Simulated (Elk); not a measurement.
# MoRu: equation of state with PBEsol

Crystal: MoRu.

```
CELL_PARAMETERS angstrom
2.77741 0.00000 0.00000
-1.38871 2.40531 0.00000
0.00000 0.00000 4.46371
ATOMIC_POSITIONS crystal
Ru 0.33333 0.66667 0.50000
Mo 0.66667 0.33333 0.00000
```

The cell comes from a database or a generator and needn't be the stable form of this composition.

* Program: Elk 11.2.3 (patched build)
* Task: equation of state
* Functional: PBEsol
* Potentials or basis: APW+lo converged
* rgkmax: 10
* k mesh: 11 × 11 × 6
* Occupations: fermi-dirac, width 0.05 eV
* Spin: no spin polarisation
* Muffin-tin radii: Ru 2.43, Mo 2.43 bohr
* gmaxvr: 20
* lmaxapw: 10
* lmaxo: 10
* nrmtscf: 1.5
* nxlo: 2
* lorbcnd: yes
* nempty: 8
* epspot: 1e-06
* epsengy: 1e-05
* maxscl: 120
* tforce: yes

* Equilibrium volume: 14.31 Å³/atom
* Bulk modulus at fixed shape and positions: 303 GPa
* Pressure derivative of the bulk modulus: 4.5

Energy against volume, from the lowest point:
```tsv
volume (Å³/atom)	energy (meV/atom)
14.015	6.12
14.314	0.00
14.612	5.67
14.910	21.80
15.208	47.28
15.506	81.09
15.805	122.35
```

All runs of the series together: 29 min on 2 threads of Arm Neoverse V2, on a shared host.

Caveat: the cell was scaled at fixed shape and fractional positions, which overstates the stiffness of a crystal with free parameters, most of all of layers and chains.
